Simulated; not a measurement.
**CH6O2Si2: reading failed and doubtful runs**

Aim: try 3 inputs for CH6O2Si2 as typed, read how each ends, and find what has to change.

Method: the settings change from run to run; program: unnamed code, Gaussian basis.

## 1. The molecule

An earlier PBE0-D4 in a triple-zeta def2 set relaxation fixed the geometry.

11 atoms, charge 0, spin multiplicity 1.

Atoms are counted from 1 here; the program's logs count them from 0.

Bond lengths: O1–Si2 1.641 Å, O1–H6 0.958 Å, Si2–O3 1.666 Å, Si2–Si5 2.320 Å, Si2–H7 1.489 Å, O3–C4 1.447 Å, C4–Si5 1.925 Å, C4–H8 1.094 Å, C4–H9 1.093 Å, Si5–H10 1.488 Å, Si5–H11 1.487 Å. Angles: Si2–O1–H6 117.9°, O1–Si2–O3 114.7°, O1–Si2–Si5 116.1°, O1–Si2–H7 107.7°, O3–Si2–Si5 80.0°, O3–Si2–H7 109.7°, Si5–Si2–H7 125.7°, Si2–O3–C4 107.2°, O3–C4–Si5 100.5°, O3–C4–H8 109.8°, O3–C4–H9 109.2°, Si5–C4–H8 114.3°, Si5–C4–H9 114.6°, H8–C4–H9 108.3°, Si2–Si5–C4 71.8°, Si2–Si5–H10 118.9°, Si2–Si5–H11 122.3°, C4–Si5–H10 113.8° and more.

As a file:

```mol
CH6O2Si2
  3D, bonds by distance, orders not assigned

 11 11  0  0  0  0  0  0  0  0999 V2000
   -2.1735    0.7504    0.5489 O   0  0
   -0.5423    0.9108    0.4662 Si  0  0
    0.0921    0.8012   -1.0702 O   0  0
    0.7854   -0.4661   -1.1574 C   0  0
    0.6867   -1.0453    0.6759 Si  0  0
   -2.7023    1.5491    0.5770 H   0  0
   -0.1873    2.2278    1.0631 H   0  0
    0.2695   -1.1223   -1.8643 H   0  0
    1.8000   -0.2954   -1.5259 H   0  0
    1.9919   -1.0021    1.3895 H   0  0
    0.0450   -2.3652    0.9176 H   0  0
  1  2  8  0
  2  3  8  0
  3  4  8  0
  4  5  8  0
  1  6  8  0
  2  7  8  0
  4  8  8  0
  4  9  8  0
  5 10  8  0
  5 11  8  0
  2  5  8  0
M  END
```

## 2. Input 1

Input file in.yaml:

```yaml
crystal:
  periodic: [false, false, false]
  atoms:
    - {symbol: O, position_ang: [-2.121846, 0.765981, 0.722989]}
    - {symbol: Si, position_ang: [-0.418319, 0.892268, 0.676676]}
    - {symbol: O, position_ang: [-0.093060, 1.162336, -1.038574]}
    - {symbol: C, position_ang: [0.924648, -0.144096, -1.032099]}
    - {symbol: Si, position_ang: [0.944800, -1.167099, 0.768762]}
    - {symbol: H, position_ang: [-2.715704, 1.317452, 0.788142]}
    - {symbol: H, position_ang: [-0.010380, 2.399668, 1.086317]}
    - {symbol: H, position_ang: [0.095860, -1.507460, -1.781290]}
    - {symbol: H, position_ang: [1.933154, -0.716333, -1.562603]}
    - {symbol: H, position_ang: [1.908964, -1.073645, 1.039526]}
    - {symbol: H, position_ang: [-0.072890, -2.273494, 0.836434]}
basis:
  gaussian: {orbitals: STO-3G}
total_charge: 1
magnetization: {spin_polarized: true, initial_magnetization: 1}
hamiltonian: {xc: {name: HF}}
correlation: {method: mp2, frozen_orbitals: {O: 9}}
scf: {lower_state_search: off}
output: {forces: true}
```

Command:

```console
> dft run in.yaml --threads 4 --pin off --events-out ev --progress --plain --max-ram 10444MiB
```

What it wrote:

```text
Functional definition: HF
  name "HF"
  cite "Fock, Z. Phys. 61, 126 (1930) doi:10.1007/BF01340294"
  parent pbe
  exchange = exact_x
  correlation = 0
these checks for a lower state are left out or cut short: starts, cluster_reference, orbital_swaps, neighbouring_geometries, increment
Error: "frozen_orbitals" has no count for Si
```

Wall time 0.05 s (4 threads of Intel Xeon 6975P-C, shared host).

What is wrong: Refused before any calculation. Frozen orbitals are typed for one element alone, and the program wants a count for each. It also asks for charge 1 and multiplicity 2, another species or state than the molecule above. Its coordinates are also moved off the relaxed structure (shortest distance 0.81 Å, against 0.96 Å), and have to be restored too. Cure: leave frozen_orbitals out, or give every element a count that its core really has, and set charge and spin to those of the species named.

## 3. Input 2

Input file in.yaml:

```yaml
crystal:
  periodic: [false, false, false]
  atoms:
    - {symbol: O, position_ang: [-2.173478, 0.750413, 0.548875]}
    - {symbol: Si, position_ang: [-0.542307, 0.910794, 0.466225]}
    - {symbol: O, position_ang: [0.092090, 0.801196, -1.070215]}
    - {symbol: C, position_ang: [0.785400, -0.466095, -1.157352]}
    - {symbol: Si, position_ang: [0.686659, -1.045324, 0.675913]}
    - {symbol: H, position_ang: [-2.702262, 1.549146, 0.576987]}
    - {symbol: H, position_ang: [-0.187343, 2.227814, 1.063134]}
    - {symbol: H, position_ang: [0.269506, -1.122265, -1.864277]}
    - {symbol: H, position_ang: [1.800025, -0.295381, -1.525931]}
    - {symbol: H, position_ang: [1.991928, -1.002134, 1.389490]}
    - {symbol: H, position_ang: [0.044980, -2.365162, 0.917553]}
basis:
  gaussian: {orbitals: "6-311G**", final_grid: {core_spheres: 20, valence_spheres: 16, degree: 47}}
magnetization: {spin_polarized: true, initial_magnetization: 0}
hamiltonian: {xc: {name: rPW86-PBE}, dispersion: d3bjatm}
output: {forces: true}
```

Launched as before.

What it wrote:

```text
Error: <dir> can't be read: No such file or directory (os error 2)
```

Wall time 0.05 s (4 threads of Intel Xeon 6975P-C, shared host).

What is wrong: The program refused the input before any cycle. The line that matters: «<dir> can't be read: No such file or directory (os error 2)» The program finds no basis under the name given. Remedy: name a listed orbital basis.

## 4. Input 3

Input file in.yaml:

```yaml
crystal:
  periodic: [false, false, false]
  atoms:
    - {symbol: O, position_ang: [-2.173478, 0.750413, 0.548875]}
    - {symbol: Si, position_ang: [-0.542307, 0.910794, 0.466225]}
    - {symbol: O, position_ang: [0.092090, 0.801196, -1.070215]}
    - {symbol: C, position_ang: [0.785400, -0.466095, -1.157352]}
    - {symbol: Si, position_ang: [0.686659, -1.045324, 0.675913]}
    - {symbol: H, position_ang: [-2.702262, 1.549146, 0.576987]}
    - {symbol: H, position_ang: [-0.187343, 2.227814, 1.063134]}
    - {symbol: H, position_ang: [0.269506, -1.122265, -1.864277]}
    - {symbol: H, position_ang: [1.800025, -0.295381, -1.525931]}
    - {symbol: H, position_ang: [1.991928, -1.002134, 1.389490]}
    - {symbol: H, position_ang: [0.044980, -2.365162, 0.917553]}
basis:
  gaussian: {orbitals: x2c-TZVPPall, final_grid: {core_spheres: 8, valence_spheres: 7, degree: 23}}
hamiltonian: {xc: {name: wB97M-V}, dispersion: d4}
```

Same command.

What it wrote:

```text
Error: invalid value for `hamiltonian.dispersion`: no damping is tabulated for this functional; type it, or the functional that lends it
```

Wall time 0.05 s (4 threads of Intel Xeon 6975P-C, shared host).

**Diagnosis.** Refused before any calculation. The dispersion term doesn't go with the functional. Fix: leave the dispersion key out, since this functional holds its own nonlocal correlation.

## 5. Summary

```csv
input,level,ended,cause,time
1,MP2/STO-3G,refused,"frozen orbitals are typed for one element alone, and the program wants a count for each",0.05 s
2,rPW86-PBE/6-311G**,refused,the program finds no basis under the name given,0.05 s
3,wB97M-V/x2c-TZVPPall,refused,the dispersion term doesn't go with the functional,0.05 s
```

3 refused. A refusal costs next to no computing time.
